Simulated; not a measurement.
# ZrAl3N4: from a guess to a relaxed structure, part 2 of 3

The task: take a trial cell of ZrAl3N4 to zero force and stress.

DFT PBE, scalar-relativistic, plane waves, PAW.

**4. Spin check on a coarse mesh**

Contents of input.yaml:

```yaml
crystal:
  lattice:
    - [2.9470196735, 0.0, 0.0]
    - [-1.4735098368, 2.5521939027, 0.0]
    - [0.0, 0.0, 10.4591554307]
  atoms:
    - { symbol: Zr, position: [0.6666666667, 0.3333333333, 0.0], spin: 1.0 }
    - { symbol: Al, position: [0.3333333333, 0.6666666667, 0.7428796396] }
    - { symbol: Al, position: [0.3333333333, 0.6666666667, 0.2571203604] }
    - { symbol: Al, position: [0.6666666667, 0.3333333333, 0.5] }
    - { symbol: "N", position: [0.0, 0.0, 0.6210569744] }
    - { symbol: "N", position: [0.0, 0.0, 0.1406898754] }
    - { symbol: "N", position: [0.0, 0.0, 0.8593101246] }
    - { symbol: "N", position: [0.0, 0.0, 0.3789430256] }
basis:
  ecutwfc: 420
kpoints:
  mp_grid: { grid: [6, 6, 2] }
hamiltonian:
  xc: pbe
scf:
  occupations: { method: gaussian, width: 0.1 }
  lower_state_search: "off"
output:
  forces: true
  stress: true
  eigenvalues: true
  populations: true
magnetization:
  spin_polarized: true
```

Started as:

```bash
$ dft run input.yaml --threads 1 --pin off --max-ram 2560MiB --backend cpu --events-out ev --progress --plain --runs-dir out
```

Output, shortened:

```text
[...]
SCF converged after 24 iterations
Magnetization: 0.1608 μB (20.5804 up, 20.4196 down)
Absolute magnetization: 0.1658 μB (∫|ρ↑−ρ↓|, with the PAW one-centre terms)
Spin contamination: 0.0006 ħ² per cell (⟨S²⟩ above its minimum at these occupations)
[...]
Free energy (F): -7338.755937 eV
[...]
E sigma→0 (E₀):  -7338.751086 eV
Entropy (-TS):   -0.009701 eV (-1.213 meV/atom)
Fermi energy:    13.266893 eV
[...]
  P = ⅓ Tr σ = -0.0979 GPa (-0.979 kbar)
--- Band table (eV; the first three rows and the last of 28) ---
[...]
--- Löwdin populations: 8 sites ---
  site symbol       q [e]    m [muB]
     0     Zr     11.2386     0.1319
     1     Al      1.9983     0.0030
     2     Al      1.9983     0.0030
     3     Al      1.9685     0.0034
     4      N      5.9493    -0.0012
     5      N      5.7883     0.0081
     6      N      5.7883     0.0081
     7      N      5.9493    -0.0012
  spilling = 0.007831 (of n_electrons = 41.000000)
```

Run time: 8.5 s. Hardware: 1 thread of Intel Xeon 6975P-C (Granite Rapids), shared host; peak memory 0.37 GiB.

Per atom:

| atom | moment in the atom's sphere (μB) | Löwdin electrons |
| --- | --- | --- |
| Zr1 | 0.05 | 11.24 |
| Al2 | 0.00 | 2.00 |
| Al3 | 0.00 | 2.00 |
| Al4 | 0.00 | 1.97 |
| N5 | 0.00 | 5.95 |
| N6 | 0.01 | 5.79 |
| N7 | 0.01 | 5.79 |
| N8 | 0.00 | 5.95 |

The Löwdin counts miss 0.32 of the 41 electrons, which the atomic orbitals do not span, so they are no charges.

The same cell is solved with trial moments on Zr. The largest site moment that stays is 0.05 μB and the cell's total 0.16 μB. The workflow keeps spin only above 0.25 μB on a site, so the next run goes without spin.

**5. Relaxation on the finer mesh**

The end of the coarse run is made exact in the group found at a tolerance of 0.06 Å and reduced to its primitive cell.

input.yaml: that of step 4 with these lines changed.

```diff
@@ -6,3 +6,3 @@
   atoms:
-    - { symbol: Zr, position: [0.6666666667, 0.3333333333, 0.0], spin: 1.0 }
+    - { symbol: Zr, position: [0.6666666667, 0.3333333333, 0.0] }
     - { symbol: Al, position: [0.3333333333, 0.6666666667, 0.7428796396] }
@@ -17,3 +17,3 @@
 kpoints:
-  mp_grid: { grid: [6, 6, 2] }
+  mp_grid: { grid: [12, 12, 4] }
 hamiltonian:
@@ -22,3 +22,2 @@
   occupations: { method: gaussian, width: 0.1 }
-  lower_state_search: "off"
 output:
@@ -27,4 +26,10 @@
   eigenvalues: true
-  populations: true
-magnetization:
-  spin_polarized: true
+  write_density: true
+  write_potential: true
+  elf: true
+  volumetric_format: npy
+relax:
+  adjacent_minimum: "off"
+  f_tol: 0.01
+  max_steps: 80
+  cell: { stress_tol: 0.05 }
```

Started as:

```bash
$ dft run input.yaml --threads 1 --pin off --max-ram 2560MiB --backend cpu --events-out ev --progress --plain --runs-dir out
```

Output:

```text
Warning: RAYON_NUM_THREADS=1 ignored (pool sized by the plan → 1); use --threads N
Engine: dft, x86_64-unknown-linux-gnu
Pseudopotentials: kind: paw
Pseudopotential: Zr, paw, valence charge 12, recommended cutoff 420 eV (normal), Zr.paw
Pseudopotential: Al, paw, valence charge 3, recommended cutoff 420 eV (normal), Al.paw
Pseudopotential: N, paw, valence charge 5, recommended cutoff 420 eV (normal), N.paw
Functional definition: PBE
  parameter kappa = 0.804
  parameter beta = 0.06672455060314922
  exchange = pbe_x(kappa = kappa, mu = beta*pi^2/3)
  correlation = pbe_c(beta = beta)
Crystal: 8 atoms, lattice volume = 78.667 Å³
Basis set: ecut = 420 eV, 1511 PW (Γ), exchange–correlation on 40×40×144 points (8 copies of the dense FFT grid, shifted against one another)
Bands: 29, of which v1, the nominal top of the filled ones, is band 21 counted from 1 (20 counted from 0)
Symmetry: 12 space group operations
Space group: P-6m2 (ITA 187), of the structure as read, at distance tolerance 4.3e-5 Å
k-points: 57 of 576 (time reversal used)
Non-local potential: Zr, projectors of the file, l = 0: 3, l = 1: 2, l = 2: 2, l = 3: 2
Non-local potential: Al, projectors of the file, l = 0: 2, l = 1: 2, l = 2: 1
Non-local potential: N, projectors of the file, l = 0: 2, l = 1: 2, l = 2: 1
PAW form: soft (Blöchl's): semilocal exchange-correlation on the pseudo side does not see the compensation charge
PAW one-centre angular grid: Zr, 590 points (default); XC on 64 Gauss nodes
PAW one-centre angular grid: Al, 110 points (default); XC on 64 Gauss nodes
PAW one-centre angular grid: N, 110 points (default); XC on 64 Gauss nodes
Initial density: superposition of atomic densities (neutral atoms: chi_scale 0, normalization atom), corrected by the library's trained network
Initial wavefunctions: pseudopotential atomic-orbital guess
Functional: x = pbe(κ = 0.804, μ = 0.2195149727645171), c = pbe(β = 0.06672455060314922)
SCF iter   1: F=—  HF=-7338.791585 eV  |F-HF|=—  |Δ(HF+E_count)|=         —  Δρ=5.49e-3  dr2=1.49e-1  ethr=1.77e-3  ⟨swp⟩=6.2  Hψ=8188  notcnv=0  defer=5
preconditioner: auto → none  [metal: Δε(μ)=0.037 eV  Ē_g=11.186 eV  σ=0.100 eV  W_gap=0.21  n_scr=8 (ndim 8)  ℏωp=24.1 eV  f_vac=0.000  D(μ)=1.87/eV (n_scr^D=6)  sad-step TF]
SCF iter   2: F=—  HF=-7338.790723 eV  |F-HF|=—  |Δ(HF+E_count)|=   8.62e-4  Δρ=4.23e-3  dr2=1.40e-1  ethr=3.63e-4  ⟨swp⟩=1.0  Hψ=2109  notcnv=0  defer=5
SCF iter   3: F=—  HF=-7338.773927 eV  |F-HF|=—  |Δ(HF+E_count)|=   1.68e-2  Δρ=2.12e-3  dr2=3.63e-3  ethr=3.41e-4  ⟨swp⟩=2.0  Hψ=2013  notcnv=0  defer=5
SCF iter   4: F=—  HF=-7338.772955 eV  |F-HF|=—  |Δ(HF+E_count)|=   9.72e-4  Δρ=6.63e-4  dr2=6.81e-4  ethr=8.85e-6  ⟨swp⟩=2.0  Hψ=2696  notcnv=0  defer=11
SCF iter   5: F=—  HF=-7338.772875 eV  |F-HF|=—  |Δ(HF+E_count)|=   7.97e-5  Δρ=1.75e-4  dr2=2.11e-5  ethr=1.66e-6  ⟨swp⟩=2.3  Hψ=1949  notcnv=0  defer=11
SCF iter   6: F=—  HF=-7338.772920 eV  |F-HF|=—  |Δ(HF+E_count)|=   4.51e-5  Δρ=4.63e-5  dr2=2.99e-6  ethr=5.15e-8  ⟨swp⟩=2.0  Hψ=2265  notcnv=0  defer=34
SCF iter   7: F=-7338.772920 eV  HF=-7338.772920 eV  |F-HF|=4.79e-9  |Δ(HF+E_count)|=   5.91e-7  Δρ=1.20e-5  dr2=6.87e-8  ethr=2.44e-10  ⟨swp⟩=11.4  Hψ=11374  notcnv=0
SCF 1 converged in 7 iterations: F = -7338.772920 eV  dr2 = 6.87e-8
relax step   1: F+E_penalty+E_count = -7338.77291954 eV  Δ(F+E_penalty+E_count) = +0.000e0 eV  max|allowed force component| = 1.099e-1 eV/Å  Δτ_max = 0.0000 Å  P = -0.297 GPa  Ω = 78.667 Å³  (7 SCF iters, dr2 threshold 1.00e-7 eV, accepted)
Crystal: 8 atoms, lattice volume = 78.607 Å³
Basis set: ecut = 420 eV, 1523 PW (Γ), exchange–correlation on 40×40×144 points (8 copies of the dense FFT grid, shifted against one another)
Initial density: handed on by an earlier stage of this run
Initial wavefunctions: those handed on with the density
iter 1 solved again at ethr=1.88e-7 eV; its pass at ethr=3.10e-3 eV (dr2=7.72e-5 eV) is discarded
SCF iter   1: F=—  HF=-7338.773567 eV  |F-HF|=—  |Δ(HF+E_count)|=         —  Δρ=4.08e-4  dr2=8.55e-5  ethr=1.88e-7  ⟨swp⟩=2.4  Hψ=8687  notcnv=0
preconditioner: auto → none  [metal: Δε(μ)=0.006 eV  Ē_g=11.229 eV  σ=0.100 eV  W_gap=0.04  n_scr=8 (ndim 8)  ℏωp=24.1 eV  f_vac=0.000  D(μ)=1.89/eV (n_scr^D=6)]
SCF iter   2: F=—  HF=-7338.773585 eV  |F-HF|=—  |Δ(HF+E_count)|=   1.78e-5  Δρ=1.74e-4  dr2=1.16e-5  ethr=1.88e-7  ⟨swp⟩=2.4  Hψ=2514  notcnv=0
SCF iter   3: F=—  HF=-7338.773584 eV  |F-HF|=—  |Δ(HF+E_count)|=   1.04e-6  Δρ=3.37e-5  dr2=1.02e-6  ethr=2.83e-8  ⟨swp⟩=2.5  Hψ=2752  notcnv=0
iter 4 did not close the SCF: its close was put off for the readings that it lacked (scf_convergence_deferred on its scf_iter line)
SCF iter   4: F=-7338.773583 eV  HF=-7338.773583 eV  |F-HF|=9.34e-9  |Δ(HF+E_count)|=   1.55e-7  Δρ=1.12e-5  dr2=5.26e-8  ethr=2.48e-9  ⟨swp⟩=2.0  Hψ=2290  notcnv=0
iter 5 did not close the SCF: its close was put off for the readings that it lacked (scf_convergence_deferred on its scf_iter line)
SCF iter   5: F=-7338.773583 eV  HF=-7338.773583 eV  |F-HF|=1.29e-10  |Δ(HF+E_count)|=   6.16e-9  Δρ=1.81e-6  dr2=1.58e-9  ethr=1.28e-10  ⟨swp⟩=2.1  Hψ=2263  notcnv=0
SCF iter   6: F=-7338.773583 eV  HF=-7338.773583 eV  |F-HF|=0.00e0  |Δ(HF+E_count)|=  4.47e-10  Δρ=3.92e-7  dr2=6.68e-11  ethr=3.84e-12  ⟨swp⟩=4.1  Hψ=7846  notcnv=0
SCF 2 converged in 6 iterations: F = -7338.773583 eV  dr2 = 6.68e-11
relax step   2: F+E_penalty+E_count = -7338.77358348 eV  Δ(F+E_penalty+E_count) = -6.639e-4 eV  max|allowed force component| = 5.484e-2 eV/Å  Δτ_max = 0.0039 Å  P = -0.226 GPa  Ω = 78.607 Å³  energy of the carried Pulay correction = +1.720e-4 eV  (6 SCF iters, dr2 threshold 7.55e-7 eV, accepted)
Crystal: 8 atoms, lattice volume = 78.533 Å³
iter 1 solved again at ethr=2.62e-7 eV; its pass at ethr=3.10e-3 eV (dr2=1.07e-4 eV) is discarded
SCF iter   1: F=—  HF=-7338.774245 eV  |F-HF|=—  |Δ(HF+E_count)|=         —  Δρ=2.14e-4  dr2=1.07e-4  ethr=2.62e-7  ⟨swp⟩=2.9  Hψ=8499  notcnv=0
preconditioner: auto → none  [metal: Δε(μ)=0.010 eV  Ē_g=11.234 eV  σ=0.100 eV  W_gap=0.06  n_scr=8 (ndim 8)  ℏωp=24.1 eV  f_vac=0.000  D(μ)=1.87/eV (n_scr^D=6)]
SCF iter   2: F=—  HF=-7338.774265 eV  |F-HF|=—  |Δ(HF+E_count)|=   2.04e-5  Δρ=8.63e-5  dr2=6.29e-6  ethr=2.61e-7  ⟨swp⟩=2.3  Hψ=2473  notcnv=0
SCF iter   3: F=—  HF=-7338.774264 eV  |F-HF|=—  |Δ(HF+E_count)|=   1.34e-6  Δρ=3.01e-5  dr2=8.13e-7  ethr=1.53e-8  ⟨swp⟩=2.8  Hψ=2468  notcnv=0
iter 4 did not close the SCF: its close was put off for the readings that it lacked (scf_convergence_deferred on its scf_iter line)
SCF iter   4: F=-7338.774264 eV  HF=-7338.774264 eV  |F-HF|=7.68e-9  |Δ(HF+E_count)|=   9.24e-8  Δρ=8.11e-6  dr2=2.49e-8  ethr=1.98e-9  ⟨swp⟩=2.4  Hψ=2293  notcnv=0
iter 5 did not close the SCF: its close was put off for the readings that it lacked (scf_convergence_deferred on its scf_iter line)
SCF iter   5: F=-7338.774264 eV  HF=-7338.774264 eV  |F-HF|=2.28e-9  |Δ(HF+E_count)|=  9.37e-11  Δρ=1.69e-6  dr2=3.28e-9  ethr=6.08e-11  ⟨swp⟩=2.0  Hψ=2298  notcnv=0
SCF iter   6: F=-7338.774264 eV  HF=-7338.774264 eV  |F-HF|=2.55e-11  |Δ(HF+E_count)|=  4.24e-10  Δρ=4.66e-7  dr2=1.17e-10  ethr=7.99e-12  ⟨swp⟩=4.5  Hψ=7842  notcnv=0
SCF 3 converged in 6 iterations: F = -7338.774264 eV  dr2 = 1.17e-10
relax step   3: F+E_penalty+E_count = -7338.77426392 eV  Δ(F+E_penalty+E_count) = -6.804e-4 eV  max|allowed force component| = 2.226e-2 eV/Å  Δτ_max = 0.0016 Å  P = -0.012 GPa  Ω = 78.533 Å³  energy of the carried Pulay correction = +3.834e-4 eV  (6 SCF iters, dr2 threshold 8.00e-7 eV, accepted)
Crystal: 8 atoms, lattice volume = 78.522 Å³
iter 1 solved again at ethr=9.23e-9 eV; its pass at ethr=3.10e-3 eV (dr2=3.79e-6 eV) is discarded
SCF iter   1: F=—  HF=-7338.774300 eV  |F-HF|=—  |Δ(HF+E_count)|=         —  Δρ=7.24e-5  dr2=3.87e-6  ethr=9.23e-9  ⟨swp⟩=2.0  Hψ=8536  notcnv=0
preconditioner: auto → none  [metal: Δε(μ)=0.011 eV  Ē_g=11.235 eV  σ=0.100 eV  W_gap=0.06  n_scr=8 (ndim 8)  ℏωp=24.1 eV  f_vac=0.000  D(μ)=1.87/eV (n_scr^D=6)]
SCF iter   2: F=—  HF=-7338.774338 eV  |F-HF|=—  |Δ(HF+E_count)|=   3.83e-5  Δρ=2.74e-5  dr2=4.58e-7  ethr=9.23e-9  ⟨swp⟩=2.0  Hψ=2301  notcnv=0
SCF iter   3: F=—  HF=-7338.774338 eV  |F-HF|=—  |Δ(HF+E_count)|=   2.55e-8  Δρ=1.01e-5  dr2=5.70e-8  ethr=1.12e-9  ⟨swp⟩=2.3  Hψ=2316  notcnv=0
iter 4 did not close the SCF: its close was put off for the readings that it lacked (scf_convergence_deferred on its scf_iter line)
SCF iter   4: F=-7338.774338 eV  HF=-7338.774338 eV  |F-HF|=3.58e-10  |Δ(HF+E_count)|=  7.79e-10  Δρ=2.44e-6  dr2=2.53e-9  ethr=1.39e-10  ⟨swp⟩=2.0  Hψ=2256  notcnv=0
iter 5 did not close the SCF: its close was put off for the readings that it lacked (scf_convergence_deferred on its scf_iter line)
SCF iter   5: F=-7338.774338 eV  HF=-7338.774338 eV  |F-HF|=1.06e-10  |Δ(HF+E_count)|=  3.94e-10  Δρ=5.00e-7  dr2=2.12e-10  ethr=6.17e-12  ⟨swp⟩=2.0  Hψ=2302  notcnv=0
SCF iter   6: F=-7338.774338 eV  HF=-7338.774338 eV  |F-HF|=0.00e0  |Δ(HF+E_count)|=  6.37e-12  Δρ=9.48e-8  dr2=3.27e-12  ethr=1.00e-12  ⟨swp⟩=4.0  Hψ=7199  notcnv=0
SCF 4 converged in 6 iterations: F = -7338.774338 eV  dr2 = 3.27e-12
relax step   4: F+E_penalty+E_count = -7338.77433790 eV  Δ(F+E_penalty+E_count) = -7.397e-5 eV  max|allowed force component| = 5.524e-3 eV/Å  Δτ_max = 0.0007 Å  P = +0.015 GPa  Ω = 78.522 Å³  energy of the carried Pulay correction = +4.133e-4 eV  (6 SCF iters, accepted)
Initial wavefunctions: pseudopotential atomic-orbital guess (no wavefunctions were taken with the density)
iter 1 solved again at ethr=2.71e-7 eV; its pass at ethr=3.10e-3 eV (dr2=1.11e-4 eV) is discarded
SCF iter   1: F=—  HF=-7338.773885 eV  |F-HF|=—  |Δ(HF+E_count)|=         —  Δρ=1.11e-5  dr2=1.50e-8  ethr=2.71e-7  ⟨swp⟩=2.3  Hψ=11552  notcnv=0
eigensolver tolerance schedule: the retry pair's looser diagonalisation over-reported the residual by 7415.87 of it (diagonalisation noise at 1.85 of the residual, at the tolerance the schedule requests for it); recorded, not acted on — ethr = c·dr2/N_el stays at c = 1.0e-1
SCF iter   2: F=—  HF=-7338.773925 eV  |F-HF|=—  |Δ(HF+E_count)|=   4.01e-5  Δρ=5.17e-6  dr2=2.95e-9  ethr=3.66e-11  ⟨swp⟩=3.2  Hψ=3369  notcnv=0
SCF iter   3: F=—  HF=-7338.773925 eV  |F-HF|=—  |Δ(HF+E_count)|=   1.06e-8  Δρ=1.67e-6  dr2=4.58e-10  ethr=7.20e-12  ⟨swp⟩=2.0  Hψ=2589  notcnv=0
iter 4 did not close the SCF: its close was put off for the readings that it lacked (scf_convergence_deferred on its scf_iter line)
SCF iter   4: F=-7338.773925 eV  HF=-7338.773925 eV  |F-HF|=2.46e-11  |Δ(HF+E_count)|=   1.27e-9  Δρ=3.22e-7  dr2=7.83e-11  ethr=1.12e-12  ⟨swp⟩=2.0  Hψ=2395  notcnv=0
iter 5 did not close the SCF: its close was put off for the readings that it lacked (scf_convergence_deferred on its scf_iter line)
SCF iter   5: F=-7338.773925 eV  HF=-7338.773925 eV  |F-HF|=3.64e-12  |Δ(HF+E_count)|=  1.91e-11  Δρ=7.25e-8  dr2=3.04e-12  ethr=1.00e-12  ⟨swp⟩=1.0  Hψ=1653  notcnv=0
SCF iter   6: F=-7338.773925 eV  HF=-7338.773925 eV  |F-HF|=1.82e-12  |Δ(HF+E_count)|=  2.73e-12  Δρ=2.95e-8  dr2=4.06e-13  ethr=1.00e-12  ⟨swp⟩=3.2  Hψ=5744  notcnv=0
SCF 5 converged in 6 iterations: F = -7338.773925 eV  dr2 = 4.06e-13
relax step   5: F+E_penalty+E_count = -7338.77392481 eV  Δ(F+E_penalty+E_count) = +4.131e-4 eV  max|allowed force component| = 5.520e-3 eV/Å  Δτ_max = 0.0000 Å  P = +0.007 GPa  Ω = 78.522 Å³  stress off target by 3.08e-2 GPa  SCF on the basis re-selected at this cell (its energy is not comparable with the rows above)  (6 SCF iters)
basis re-selected at this cell: Δ(F+E_penalty+E_count) = +4.131e-4 eV, ΔP = -0.008 GPa vs the last step (what re-selecting the basis moved, of the pressure what is left beyond the Pulay correction that the steps carried, after the strain that the cell walked since its last selection, with what the two solves' SCF thresholds leave and, on support functions, any second-order correction that the steps lacked; it is no measure of the basis error at this ecutwfc). This SCF's stress stands 3.08e-2 GPa from its target on what of the cell is left free (relax.cell.stress_tol is 5.00e-2 GPa) and its largest allowed force component is 5.52e-3 eV/Å (relax.f_tol is 1.00e-2 eV/Å): within both
SCF converged after 6 iterations
Free energy (F): -7338.773925 eV
Harris-Foulkes:  -7338.773925 eV  (|F-HF|=1.82e-12)
Internal energy: -7338.764579 eV  (E = F + TS)
E sigma→0 (E₀):  -7338.769252 eV
Entropy (-TS):   -0.009345 eV (-1.168 meV/atom)
Fermi energy:    13.251015 eV
--- Per-component energies (eV) ---
  E_band       = 53.305575
  E_kinetic    = 947.489570
  E_local      = -1996.708428  (includes V_loc(G=0)·N_el)
  E_nonlocal   = 286.167236
  E_hartree    = 789.220679
  E_xc         = -530.699043
  E_vxc        = -596.466283  (∫ρ·V_xc dr)
  E_paw        = -4863.246330  (= ΣΔE_a)
  E_vpaw       = -165.618263  (= ΣTr[D̂ρ^β])
  E_aug_tail   = 0.000401  (compensation charges beyond the density's cutoff)
  E_ewald      = -1970.988665
  E_smearing   = -0.009345  (= −TS)
  E_closure    = 0.000000  (closes the sum)
  Σ components = -7338.773925   (vs F -7338.773925, Δ=0.00e0)
--- Forces (eV/Å), atoms counted from 1 ---
  atom   1  Zr     0.00000000     0.00000000     0.00000000
  atom   2  Al    -0.00000000    -0.00000000     0.00294051
  atom   3  Al    -0.00000000    -0.00000000    -0.00294051
  atom   4  Al     0.00000000     0.00000000     0.00000000
  atom   5  N     -0.00000000    -0.00000000    -0.00552049
  atom   6  N      0.00000000     0.00000000     0.00071627
  atom   7  N      0.00000000     0.00000000    -0.00071627
  atom   8  N     -0.00000000    -0.00000000     0.00552049
  max |Σ_I F_I| component: 3.00e-16 eV/Å
--- Stress (GPa, compression-positive) ---
       -0.005095       0.000000       0.000000
        0.000000      -0.005095       0.000000
        0.000000       0.000000       0.030815
  P = ⅓ Tr σ = 0.0069 GPa (0.069 kbar)
--- Band table (eV; the first three rows and the last of 57) ---
  k-point 0: bands = ["-35.3967", "-13.8767", "-12.6807", "-12.6807", "-4.5510", "-3.4806", "-2.9359", "-1.4326", "4.3494", "7.4508", "7.8391", "10.3347", "10.3347", "10.9057", "10.9057", "11.3103", "11.3103", "12.0298", "12.0298", "12.0650", "13.4699", "15.3390", "16.1154", "16.1154", "16.7130", "17.1818", "17.7747", "17.7747", "19.7856"]
  k-point 1: bands = ["-35.3967", "-13.8768", "-12.6807", "-12.6807", "-4.5009", "-3.7239", "-2.5965", "-1.6058", "4.5800", "6.5121", "8.9045", "10.3467", "10.3467", "10.8462", "10.8462", "11.3762", "11.3926", "11.3926", "11.9923", "11.9923", "13.8986", "15.3439", "16.1219", "16.1219", "16.3907", "17.6343", "17.7728", "17.7728", "19.1427"]
  k-point 2: bands = ["-35.3967", "-13.8768", "-12.6807", "-12.6807", "-4.4322", "-3.9073", "-2.1618", "-1.9522", "4.9508", "5.8635", "10.1443", "10.2094", "10.3601", "10.3601", "10.7963", "10.7963", "11.4718", "11.4718", "11.9467", "11.9467", "14.2157", "15.3480", "16.1282", "16.1282", "16.1779", "17.7709", "17.7709", "18.2901", "18.4110"]
  k-point 56: bands = ["-35.0871", "-14.0297", "-13.8418", "-13.3026", "-2.0465", "-1.3573", "-1.0356", "-0.0540", "5.5305", "5.8870", "6.4528", "6.5973", "6.6361", "7.0420", "8.1946", "8.2304", "8.2324", "8.6275", "10.4291", "12.0346", "14.1181", "15.1611", "16.1664", "17.3292", "17.7658", "17.8939", "18.8734", "19.5115", "20.0311"]
--- Relaxed structure (4 steps of the walk, 4 accepted, 1 SCFs on fresh bases) ---
  F+E_penalty+E_count = -7338.77392481 eV   max|allowed force component| = 5.520e-3 eV/Å   (the final SCF, on the basis selected at the relaxed cell)
  cell:  # Å, volume = 78.5222 Å³
    - [2.9441834099860684, 2.8839650744000967e-11, -4.703058125063536e-31]
    - [-1.4720917050180105, 2.5497376264342106, -4.15957442552684e-20]
    - [6.268227247471246e-34, -1.7046367596263247e-19, 10.460009103879727]
  atoms:
    - { symbol: Zr, position: [0.6666666666666665, 0.33333333333333326, -9.718179861078202e-21] }
    - { symbol: Al, position: [0.33333333333333326, 0.6666666666666666, 0.7429814466327699] }
    - { symbol: Al, position: [0.33333333333333326, 0.6666666666666666, 0.25701855336723023] }
    - { symbol: Al, position: [0.6666666666666665, 0.33333333333333326, 0.5] }
    - { symbol: N, position: [-5.1332782837722135e-21, -1.0266556567369486e-20, 0.6209215855576542] }
    - { symbol: N, position: [2.2645985589098724e-20, 4.529197117742825e-20, 0.14128715721547844] }
    - { symbol: N, position: [-2.2645985589097953e-20, -4.529197117742839e-20, 0.8587128427845214] }
    - { symbol: N, position: [5.133278283771571e-21, 1.0266556567369652e-20, 0.3790784144423457] }
```

Run time: 30 s. Hardware: 1 thread of Intel Xeon 6975P-C (Granite Rapids), shared host; peak memory 0.43 GiB.

Relaxation path:

| step | energy from step 1 (eV/cell) | largest force component (eV/Å) | pressure (GPa) | volume (Å³) |
| --- | --- | --- | --- | --- |
| 1 | 0.0000 | 0.1099 | -0.30 | 78.67 |
| 2 | -0.0007 | 0.0548 | -0.23 | 78.61 |
| 3 | -0.0013 | 0.0223 | -0.01 | 78.53 |
| 4 | -0.0014 | 0.0055 | 0.01 | 78.52 |
| 5 | -0.0010 | 0.0055 | 0.01 | 78.52 |

Step 1 is the start. Step 5 repeats the geometry before it on a plane-wave basis chosen anew for that cell, so its energy need not be comparable with the rows above.

|  | before | after | change |
| --- | --- | --- | --- |
| a (Å) | 2.947 | 2.944 | -0.1 % |
| b (Å) | 2.947 | 2.944 | -0.1 % |
| c (Å) | 10.459 | 10.460 | 0.0 % |
| volume (Å³/atom) | 9.83 | 9.82 | -0.2 % |
| shortest distance (Å) | 2.092 | 2.087 | -0.3 % |
| space group (0.01 Å) | P-6m2 | P-6m2 | same |

The run keeps the 12 symmetry operations of the start, so it could not have lowered the symmetry.

Density in a lattice plane of the grid's cell (edges 2.94 and 10.46 Å, at 0.333 of the third edge), which holds Zr and Al.

Ten even steps from '0' (0.05 e/Å³) to '9' (3.69 e/Å³):
```
000595
010010
111000
010000
000000
000000
010000
111000
000000
000000
000000
111000
010000
000000
000000
010000
111000
010010
000595
101979
```
Columns run along the first of these edges and rows up along the second, over one cell in 6 and 20 even steps from the bottom left corner. Atoms in the plane (fractional): Zr at (0.67, 1.00), Al at (0.67, 0.50).

ELF in the same plane.

Ten even steps from '0' (0.00) to '9' (0.79):
```
232999
484131
898212
797212
333212
575212
797212
898313
666202
222000
666202
898313
797212
575212
333212
797212
898212
484131
232999
424909
```
Columns run along the first of these edges and rows up along the second, over one cell in 6 and 20 even steps from the bottom left corner. Atoms in the plane (fractional): Zr at (0.67, 1.00), Al at (0.67, 0.50).

Both are smooth fields of the valence electrons: close to the nuclei they are not physical.

Outside the cores ELF peaks at 0.85 on the N–Al line, 0.7 Å from N; 0.84 in the shell around N, 0.7 Å from N; 0.51 between the atoms, 1.7 Å from Zr.

(Continued in part 3 of 3.)
